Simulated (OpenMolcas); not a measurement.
# Fe²⁺ among point charges: CASSCF and CASPT2 levels and susceptibility

Aim: the splitting of the states of Fe²⁺ in the field of 4 point charges, its lowest levels with spin-orbit coupling and its magnetic susceptibility.

Program: OpenMolcas 26.06. Level of theory: state-averaged CASSCF and CASPT2, spin-orbit coupling by RASSI with atomic mean-field integrals. These are calculated values, not measurements, unless marked.

## Step 1: Starting point

* Species: Fe²⁺ (iron, Z = 26, 24 electrons)
* Basis: ANO-RCC-VDZP [5s4p2d1f], 34 functions
* Scalar Hamiltonian: DKH2, point nucleus
* Inactive shells: 1s 2s 2p 3s 3p
* Active space: 6 electrons in 5 orbitals (3d)
* Some configurations of this space: 3d6
* Orbitals: optimised for each spin and parity, averaged over all roots

Outer shells as boxes (Hund's rule):

3d6
```
3d [↑↓][↑ ][↑ ][↑ ][↑ ]
```

The ion sits among 4 point charges of -0.98 e arranged as a square (D4h), 1.72 Å from the ion.

The work runs as a chain of OpenMolcas steps in one folder; each step below is one input file. Labels, J, g values, rates, χT and fits are worked out afterwards by a script from the matrices that RASSI stores. The input lists half of the charges; inversion (Group=XYZ) makes the rest.

## Step 2: GATEWAY and SEWARD: basis and integrals

a.inp

```
&GATEWAY
Coord
1

Fe 0.0 0.0 0.0
Basis=ANO-RCC-VDZP
Group=XYZ
NoMove
AngMom=0.0 0.0 0.0
AMFI
XField
2 Angstrom 0
1.720000 0.000000 0.000000 -0.980000
0.000000 1.720000 0.000000 -0.980000
&SEWARD
```

Log:

```text
Basis set label: FE.ANO-RCC...5S4P2D1F.

      Electronic valence basis set:
      ------------------
      Associated Effective Charge  26.000000 au
      Associated Actual Charge     26.000000 au
      Nuclear Model: Point charge

      Shell  nPrim  nBasis  Cartesian Spherical Contaminant
         s      21       5        X
         p      15       4        X
         d      10       2                 X
         f       6       1                 X
                  Relativistic Douglas-Kroll-Hess integrals:
                    - DKH order of Hamiltonian: 2
                    - DKH order of Properties : 0
                  Atomic mean-field integrals
```

## Step 3: CASSCF: quintets of even parity, 5 roots

a.inp

```
&RASSCF
FileOrb=start.orb
Symmetry=1
Spin=5
nActEl=6 0 0
Inactive=3 6
Ras2=5 0
CIRoot=5 5 1
SDav=5
CIMx=300
Iter=120 100
PrWF=0.3
OrbListing=Nothing
MaxOrb=0
>>> COPY $Project.JobIph JOB001
```

start.orb holds the contracted functions of the basis, ordered by shell, or the orbitals of the step before.

Log, shortened:

```text
[...]
      Number of active orbitals                  5
[...]
      Spin quantum number                      2.0
[...]
      Active orbitals                            5   0
[...]
      Number of CSFs                             5
      Number of root(s) required                 5
[...]
      Convergence after 11 iterations
[...]
      Natural orbitals and occupation numbers for root  1
      sym 1:   2.000000   1.000000   1.000000   1.000000   1.000000
      Natural orbitals and occupation numbers for root  2
      sym 1:   1.000000   2.000000   1.000000   1.000000   1.000000
      Natural orbitals and occupation numbers for root  3
      sym 1:   1.000000   1.000000   1.000000   2.000000   1.000000
::    RASSCF root number  1 Total energy:  -1272.97930804
::    RASSCF root number  2 Total energy:  -1272.96509366
::    RASSCF root number  3 Total energy:  -1272.96509366
::    RASSCF root number  4 Total energy:  -1272.93202324
::    RASSCF root number  5 Total energy:  -1272.90716261
```

## Step 4: Reference wave functions, triplets of even parity, 45 roots

a.inp

```
&RASSCF
FileOrb=start.orb
Symmetry=1
Spin=3
nActEl=6 0 0
Inactive=3 6
Ras2=5 0
CIRoot=45 45 1
SDav=45
CIMx=300
Iter=120 100
PrWF=0.3
OrbListing=Nothing
MaxOrb=0
>>> COPY $Project.JobIph JOB002
```

Log, shortened:

```text
[...]
      Number of active orbitals                  5
[...]
      Spin quantum number                      1.0
[...]
      Active orbitals                            5   0
[...]
      Number of CSFs                            45
      Number of root(s) required                45
[...]
      Convergence after  9 iterations
[...]
      Natural orbitals and occupation numbers for root  1
      sym 1:   1.860897   1.000872   1.950279   1.000872   0.187081
      Natural orbitals and occupation numbers for root  2
      sym 1:   1.535961   1.565243   1.371727   1.286859   0.240209
      Natural orbitals and occupation numbers for root  3
      sym 1:   1.565243   1.286859   1.371727   1.535961   0.240209
::    RASSCF root number  1 Total energy:  -1272.87956315
::    RASSCF root number  2 Total energy:  -1272.87748022
::    RASSCF root number  3 Total energy:  -1272.87748022
[...]
::    RASSCF root number 27 Total energy:  -1272.80361675
::    RASSCF root number 28 Total energy:  -1272.80361675
::    RASSCF root number 29 Total energy:  -1272.80178282
::    RASSCF root number 30 Total energy:  -1272.79960393
```

## Step 5: Reference wave functions, singlets of even parity, 50 roots

a.inp

```
&RASSCF
FileOrb=start.orb
Symmetry=1
Spin=1
nActEl=6 0 0
Inactive=3 6
Ras2=5 0
CIRoot=50 50 1
SDav=50
CIMx=300
Iter=120 100
PrWF=0.3
OrbListing=Nothing
MaxOrb=0
>>> COPY $Project.JobIph JOB003
```

Log, shortened:

```text
[...]
      Number of active orbitals                  5
[...]
      Spin quantum number                      0.0
[...]
      Active orbitals                            5   0
[...]
      Number of CSFs                            50
      Number of root(s) required                50
[...]
      Convergence after  8 iterations
[...]
      Natural orbitals and occupation numbers for root  1
      sym 1:   1.529870   1.009429   1.959457   1.009429   0.491815
      Natural orbitals and occupation numbers for root  2
      sym 1:   1.981728   1.005606   1.384020   1.005606   0.623040
      Natural orbitals and occupation numbers for root  3
      sym 1:   1.692205   1.195186   1.107549   1.734619   0.270442
::    RASSCF root number  1 Total energy:  -1272.83260470
::    RASSCF root number  2 Total energy:  -1272.83149568
::    RASSCF root number  3 Total energy:  -1272.82505598
[...]
::    RASSCF root number 27 Total energy:  -1272.75592858
::    RASSCF root number 28 Total energy:  -1272.75163742
::    RASSCF root number 29 Total energy:  -1272.75163742
::    RASSCF root number 30 Total energy:  -1272.72251043
```

## Step 6: State interaction with spin-orbit coupling

a.inp

```
&RASSI
NrOfJobIphs=3 5 45 50
1 2 3 4 5
1 2 3 4 5 6 7 8 9 10 11 12 13 14 15 16 17 18 19 20 21 22 23 24 25 26 27
28 29 30 31 32 33 34 35 36 37 38 39 40 41 42 43 44 45
1 2 3 4 5 6 7 8 9 10 11 12 13 14 15 16 17 18 19 20 21 22 23 24 25 26 27
28 29 30 31 32 33 34 35 36 37 38 39 40 41 42 43 44 45 46 47 48 49 50
IphNames
JOB001
JOB002
JOB003
EJob
SpinOrbit
DIPRint=1.0
SOCoupling=1000.0
Subsets=2
Property=9
'ANGMOM' 1 'ANGMOM' 2 'ANGMOM' 3 'MLTPL  1' 1 'MLTPL  1' 2 'MLTPL  1' 3
'AMFI' 1 'AMFI' 2 'AMFI' 3
SOProperty=3
'ANGMOM' 1 'ANGMOM' 2 'ANGMOM' 3
```

Log:

```text
SPIN-FREE ENERGIES:
  (Shifted by EMIN (a.u.) =      -1272.9793080359)

 SF State       Relative EMIN(au)   Rel lowest level(eV)    D:o, cm**(-1)      L_eff

     1             0.0000000000        0.0000000000              0.0000         2.0
     2             0.0142143735        0.3867928088           3119.6944         2.0
     3             0.0142143735        0.3867928088           3119.6944         2.0
     4             0.0472847999        1.2866849550          10377.8140         2.0
     5             0.0721454283        1.9631771161          15834.0913         2.0
     6             0.0997448907        2.7141967463          21891.4731         4.2
     7             0.1018278127        2.7708759407          22348.6216         4.3
     8             0.1018278127        2.7708759407          22348.6216         4.3
     9             0.1051811697        2.8621254351          23084.5985         4.2
    10             0.1106128869        3.0099299897          24276.7226         4.8
    11             0.1109277878        3.0184988797          24345.8353         4.6
    12             0.1109277878        3.0184988797          24345.8353         4.6
    13             0.1179970442        3.2108631453          25897.3578         4.6
    14             0.1231664120        3.3515288092          27031.9029         4.5
    15             0.1231664120        3.3515288092          27031.9029         4.5
    16             0.1240288132        3.3749959409          27221.1780         3.7
    17             0.1252262278        3.4075792518          27483.9802         4.4
    18             0.1263471119        3.4380800640          27729.9858         3.0
    19             0.1263522334        3.4382194263          27731.1098         3.6
    20             0.1263522334        3.4382194263          27731.1098         3.6
    21             0.1321562842        3.5961556954          29004.9518         2.7
    22             0.1321562842        3.5961556954          29004.9518         2.7
    23             0.1391404104        3.7862034509          30537.7903         2.9
    24             0.1392524537        3.7892523026          30562.3809         3.7
    51             0.1467033345        3.9920010976          32197.6603         5.6
    52             0.1478123604        4.0221792299          32441.0633         5.8
    25             0.1487472363        4.0476185003          32646.2449         2.6
    26             0.1487472363        4.0476185003          32646.2449         2.6
    27             0.1528450320        4.1591252021          33545.6071         3.3
    53             0.1542520604        4.1974123947          33854.4141         5.1
    54             0.1542520604        4.1974123947          33854.4141         5.1
    55             0.1566058970        4.2614635528          34371.0215         4.7
    29             0.1575895266        4.2882294767          34586.9033         3.8
    28             0.1575895266        4.2882294767          34586.9033         3.8
    30             0.1608197581        4.3761285529          35295.8571         4.0
    56             0.1656910517        4.5086832043          36364.9825         5.2
    57             0.1656910517        4.5086832043          36364.9825         5.2
    58             0.1660700842        4.5189972049          36448.1705         4.7
    59             0.1680102610        4.5717921061          36873.9901         5.5
    60             0.1701630692        4.6303730005          37346.4769         5.4
Eigenvalues of complex Hamiltonian:
   -----------------------------------
  (Shifted by EMIN (a.u.) =      -1272.9793080359)

 SO State       Relative EMIN(au)   Rel lowest level(eV)    D:o, cm**(-1)     J-value

     1            -0.0003939643        0.0000000000              0.0000         3.3
     2            -0.0003404380        0.0014565244             11.7477         3.1
     3            -0.0003404380        0.0014565244             11.7477         3.1
     4            -0.0001785835        0.0058608090             47.2706         2.5
     5            -0.0001785507        0.0058617023             47.2778         2.5
     6             0.0131287323        0.3679713197           2967.8888         2.2
     7             0.0131287323        0.3679713197           2967.8888         2.2
     8             0.0136663324        0.3826001640           3085.8784         2.6
     9             0.0136781261        0.3829210881           3088.4669         2.6
    10             0.0141841374        0.3966903567           3199.5235         2.7
    11             0.0141841374        0.3966903567           3199.5235         2.7
    12             0.0145848989        0.4075956331           3287.4805         2.7
    13             0.0147954396        0.4133247370           3333.6888         2.4
    14             0.0151773018        0.4237157346           3417.4979         2.0
    15             0.0151773018        0.4237157346           3417.4979         2.0
    16             0.0469782055        1.2890624092          10396.9895         1.5
    17             0.0469784225        1.2890683138          10397.0371         1.5
    18             0.0471683059        1.2942353044          10438.7117         2.1
    19             0.0471683059        1.2942353044          10438.7117         2.1
    20             0.0472315259        1.2959556090          10452.5869         2.3
    21             0.0720596695        1.9715638133          15901.7346         2.3
    22             0.0720866719        1.9722985858          15907.6609         2.2
    23             0.0720866719        1.9722985858          15907.6609         2.2
    24             0.0721669311        1.9744825513          15925.2758         1.5
    25             0.0721671455        1.9744883853          15925.3228         1.5
    26             0.0983857695        2.6879334882          21679.6456         3.7
    27             0.0987421414        2.6976308635          21757.8603         3.6
    28             0.0987421414        2.6976308635          21757.8603         3.6
    29             0.1002287141        2.7380825662          22084.1252         3.9
    30             0.1013650014        2.7690025205          22333.5115         3.3
    31             0.1018916978        2.7833346593          22449.1080         3.4
    32             0.1018916978        2.7833346594          22449.1080         3.4
    33             0.1019976579        2.7862179800          22472.3635         3.4
    34             0.1031786770        2.8183551476          22731.5673         2.6
    35             0.1055340936        2.8824492977          23248.5215         3.4
    36             0.1055340936        2.8824492977          23248.5215         3.4
    37             0.1059585641        2.8939997286          23341.6820         3.4
    38             0.1094149974        2.9880540698          24100.2814         3.7
    39             0.1095197880        2.9909055686          24123.2803         3.5
    40             0.1095197880        2.9909055686          24123.2803         3.5
    41             0.1097361702        2.9967936262          24170.7707         2.8
Weights of the five most important spin-orbit-free states for each spin-orbit state.

 SO State  Total energy (au)           Spin-free states, spin, and weights
 -------------------------------------------------------------------------------------------------------
    1        -0.000394       1 2.0  0.9818    2 2.0  0.0086    3 2.0  0.0086    6 1.0  0.0004   23 1.0  0.0002
    2        -0.000340       1 2.0  0.9844    3 2.0  0.0117    2 2.0  0.0029    6 1.0  0.0003   23 1.0  0.0002
    3        -0.000340       1 2.0  0.9844    2 2.0  0.0117    3 2.0  0.0029    6 1.0  0.0003   23 1.0  0.0002
    4        -0.000179       1 2.0  0.9924    3 2.0  0.0035    2 2.0  0.0035   19 1.0  0.0001   20 1.0  0.0001
    5        -0.000179       1 2.0  0.9924    3 2.0  0.0035    2 2.0  0.0035   20 1.0  0.0001   19 1.0  0.0001
    6         0.013129       3 2.0  0.4993    2 2.0  0.4993    4 2.0  0.0005   18 1.0  0.0004   16 1.0  0.0003
    7         0.013129       2 2.0  0.4993    3 2.0  0.4993    4 2.0  0.0005   18 1.0  0.0004   16 1.0  0.0003
    8         0.013666       2 2.0  0.4954    3 2.0  0.4954    1 2.0  0.0070    4 2.0  0.0013   18 1.0  0.0004
    9         0.013678       2 2.0  0.4957    3 2.0  0.4957    1 2.0  0.0070    5 2.0  0.0004   16 1.0  0.0003
   10         0.014184       3 2.0  0.9863    1 2.0  0.0081    2 2.0  0.0037    4 2.0  0.0006    5 2.0  0.0002
   11         0.014184       2 2.0  0.9863    1 2.0  0.0081    3 2.0  0.0037    4 2.0  0.0006    5 2.0  0.0002
   12         0.014585       3 2.0  0.4994    2 2.0  0.4994    4 2.0  0.0004    5 2.0  0.0001    7 1.0  0.0001
```

Time for these steps: 26 s (1 thread, shared host).

Spin-free states, with their symmetry labels:

| state | degeneracy | E (cm-1) | free-ion L (%) |
| --- | --- | --- | --- |
| 5A1 | 1 | 0 | D (100) |
| 5E | 2 | 3120 | D (100) |
| 5B2 | 1 | 10378 | D (100) |
| 5B1 | 1 | 15834 | D (100) |
| 3A2 | 1 | 21891 | H (55) |
| 3E | 2 | 22349 | H (55) |
| 3B2 | 1 | 23085 | H (44) |
| 3A1 | 1 | 24277 | H (79) |
| 3E | 2 | 24346 | H (79) |
| 3B1 | 1 | 25897 | H (64) |
| 3E | 2 | 27032 | H (69) |
| 3B2 | 1 | 27221 | F (54) |
| 3A2 | 1 | 27484 | H (71) |
| 3B1 | 1 | 27730 | F (66) |
| 3E | 2 | 27731 | F (33) |
| 3E | 2 | 29005 | P (40) |
| 3A2 | 1 | 30538 | P (63) |
| 3A1 | 1 | 30562 | G (82) |
| 1B1 | 1 | 32198 | I (82) |
| 1B2 | 1 | 32441 | I (92) |
| 3E | 2 | 32646 | F (53) |
| 3A2 | 1 | 33546 | F (55) |
| 1E | 2 | 33854 | I (55) |
| 1A1 | 1 | 34371 | G (61) |

With spin-orbit coupling:

| E (cm-1) | Degeneracy | Label | 2S+1 | g |
| --- | --- | --- | --- | --- |
| 0.0 | 1 | A1 | 5 |  |
| 11.7 | 2 | E | 5 | 0.00 0.00 4.00 |
| 47.3 | 2 |  | 5 | 0.00 0.00 7.99 |
| 2968 | 2 | E | 5 | 0.00 0.00 10.01 |
| 3086 | 1 | B2 | 5 |  |
| 3088 | 1 | B1 | 5 |  |
| 3200 | 2 | E | 5 | 0.00 0.00 2.05 |
| 3287 | 1 | A2 | 5 |  |
| 3334 | 1 | A1 | 5 |  |
| 3417 | 2 | E | 5 | 0.00 0.00 5.97 |
| 10397 | 2 |  | 5 | 0.00 0.00 8.66 |
| 10439 | 2 | E | 5 | 0.00 0.00 4.33 |
| 10453 | 1 | B2 | 5 |  |
| 15902 | 1 | B1 | 5 |  |
| 15908 | 2 | E | 5 | 0.00 0.00 3.67 |
| 15925 | 2 |  | 5 | 0.00 0.00 7.35 |
| 21680 | 1 | A1 | 3 |  |
| 21758 | 2 | E | 3 | 0.00 0.00 2.52 |
| 22084 | 1 | B1 | 3 |  |
| 22334 | 1 | B2 | 3 |  |
| 22449 | 2 | E | 3 | 0.00 0.00 0.46 |
| 22472 | 1 | A2 | 3 |  |
| 22732 | 1 | A1 | 3 |  |
| 23249 | 2 | E | 3 | 0.00 0.00 2.47 |

The table of states holds 24 of 76 computed; the rest, higher up, is left out. Principal g values are given for doublets only; a zero marks a field direction without first-order Zeeman splitting.

Powder χT (cm³ K/mol): 0.85 at 2 K, 1.96 at 5 K, 2.79 at 10 K, 3.19 at 20 K, 3.40 at 50 K, 3.44 at 100 K, 3.46 at 150 K, 3.47 at 200 K, 3.48 at 250 K, 3.50 at 300 K.

## Step 7: CASPT2: IPEA 0.25, imaginary shift 0.1 (closed shells correlated: 3s 3p)

a.inp

```
>>> COPY JOB001 $Project.JobIph
&CASPT2
Multistate=5 1 2 3 4 5
NoMult
Frozen=2 3
IPEA=0.25
Imaginary=0.1
MaxIter=60
WThr=0.0 0.3 0.05
PrWF=0.5
NoMix
>>> COPY JOB002 $Project.JobIph
&CASPT2
Multistate=45 1 2 3 4 5 6 7 8 9 10 11 12 13 14 15 16 17 18 19 20 21 22
23 24 25 26 27 28 29 30 31 32 33 34 35 36 37 38 39 40 41 42 43 44 45
NoMult
Frozen=2 3
IPEA=0.25
Imaginary=0.1
MaxIter=60
WThr=0.0 0.3 0.05
PrWF=0.5
NoMix
>>> COPY JOB003 $Project.JobIph
&CASPT2
Multistate=50 1 2 3 4 5 6 7 8 9 10 11 12 13 14 15 16 17 18 19 20 21 22
23 24 25 26 27 28 29 30 31 32 33 34 35 36 37 38 39 40 41 42 43 44 45 46
47 48 49 50
NoMult
Frozen=2 3
IPEA=0.25
Imaginary=0.1
MaxIter=60
WThr=0.0 0.3 0.05
PrWF=0.5
NoMix
```

Log, shortened:

```text
[...]
      Active orbitals                            5   0
[...]
      E2 (Variational):          -0.3474666262
      Total energy:           -1273.3267746621
[...]
::    CASPT2 Root  1     Total energy:  -1273.32677466
::    CASPT2 Root  2     Total energy:  -1273.30791284
[...]
::    CASPT2 Root 27     Total energy:  -1273.12559742
::    CASPT2 Root 28     Total energy:  -1273.12512313
::    CASPT2 Root 29     Total energy:  -1273.12512314
::    CASPT2 Root 30     Total energy:  -1273.08945899
```

Time for this run: 5 s (1 thread, shared host).

SS-CASPT2: lowest energy less the reference's lowest, -0.3475 hartree; reference weights 0.927 to 0.940.

States without spin-orbit coupling:

| state | degeneracy | E (cm-1) | free-ion L (%) |
| --- | --- | --- | --- |
| 5A1 | 1 | 0 | D (100) |
| 5E | 2 | 4140 | D (100) |
| 5B2 | 1 | 12012 | D (100) |
| 5B1 | 1 | 18412 | D (100) |
| 3E | 2 | 20575 | H (55) |
| 3A2 | 1 | 20669 | H (55) |
| 3B2 | 1 | 21915 | H (44) |
| 3A1 | 1 | 22988 | H (79) |
| 3E | 2 | 22990 | H (79) |
| 3B1 | 1 | 24527 | H (64) |
| 3B1 | 1 | 24599 | F (66) |
| 3B2 | 1 | 24607 | F (54) |
| 3E | 2 | 25400 | F (33) |
| 3E | 2 | 25966 | H (69) |
| 3E | 2 | 26233 | P (40) |
| 3A2 | 1 | 26517 | H (71) |
| 3A2 | 1 | 28148 | P (63) |
| 3A1 | 1 | 28235 | G (82) |
| 1B1 | 1 | 30022 | I (82) |
| 1B2 | 1 | 30097 | I (92) |
| 3E | 2 | 30447 | F (53) |
| 3A2 | 1 | 31142 | F (55) |
| 1E | 2 | 32278 | I (55) |
| 3E | 2 | 32774 | G (42) |

With spin-orbit coupling:

```csv
E (cm-1),Degeneracy,Label,2S+1,g
0,1,A1,5,
10,2,E,5,0.00 0.00 4.00
40,2,,5,0.00 0.00 8.00
3970,2,E,5,0.00 0.00 10.01
4090,1,B2,5,
4090,1,B1,5,
4200,2,E,5,0.00 0.00 2.02
4290,1,A2,5,
4330,1,A1,5,
4420,2,E,5,0.00 0.00 5.99
12020,1,A1,5,
12020,1,A2,5,
12060,2,E,5,0.00 0.00 4.28
12070,1,B2,5,
18460,1,B1,5,
18460,2,E,5,0.00 0.00 3.72
18470,1,A1,5,
18470,1,A2,5,
20240,1,A1,3,
20300,2,E,3,0.00 0.00 0.51
20370,1,B1,3,
20550,1,B2,3,
20690,1,A2,3,
20950,2,E,3,0.00 0.00 1.83
```

Powder χT (cm³ K/mol): 0.97 at 2 K, 2.12 at 5 K, 2.81 at 10 K, 3.14 at 20 K, 3.30 at 50 K, 3.33 at 100 K, 3.35 at 150 K, 3.36 at 200 K, 3.37 at 250 K, 3.38 at 300 K.

## Step 8: The methods side by side

A. CASSCF
B. SS-CASPT2, IPEA 0.25, imaginary shift 0.1 (closed shells correlated: 3s 3p)

| method | ground state | first state of that spin (cm-1) | first gap with spin-orbit (cm-1) | χT at 300 K |
| --- | --- | --- | --- | --- |
| A | 5A1 | 5E 3120 | 11.7 | 3.50 |
| B | 5A1 | 5E 4140 | 9.9 | 3.38 |

## Step 9: Results

```
                                            quantity                                                                        value
                                              method  SS-CASPT2, IPEA 0.25, imaginary shift 0.1 (closed shells correlated: 3s 3p)
                              spin-free ground state                                              5A1, 1-fold in its orbital part
first state of the same spin within the active space                                                              5E at 4140 cm⁻¹
                                        lowest level                                                                    1-fold A1
                                          next level                                                                     9.9 cm⁻¹
                                         χT at 300 K                                                               3.38 cm³ K/mol
                           effective moment at 300 K                                                                      5.20 μB
```

Cost by method:

| method | time of its own steps | time with the reference |
| --- | --- | --- |
| A. CASSCF | 26 s | 26 s |
| B. SS-CASPT2, IPEA 0.25, imaginary shift 0.1, +3s 3p | 5 s | 31 s |

Times are of one thread on a shared host.

**Reading.** The spin-free ground state (5A1) comes to 100 % from free-ion D terms and keeps the highest spin of the shell. χT at 300 K is 3.38, against 3.01 cm³ K/mol for the spin alone, so orbital moment adds to it. An active space of the d shell alone favours high spin; real ions in strong fields can be low spin. The field of point charges can differ much from that of real complexes. With metal d orbitals alone active, the gaps between spin states are rough; where two lie within a few thousand cm-1, their order is open. Point charges carry no covalency, so the field is a model and not that of real ligands.

Of two timed runs behind this, the shorter needed 5 s of wall time and the longer 26 s, on one thread (processor not recorded).
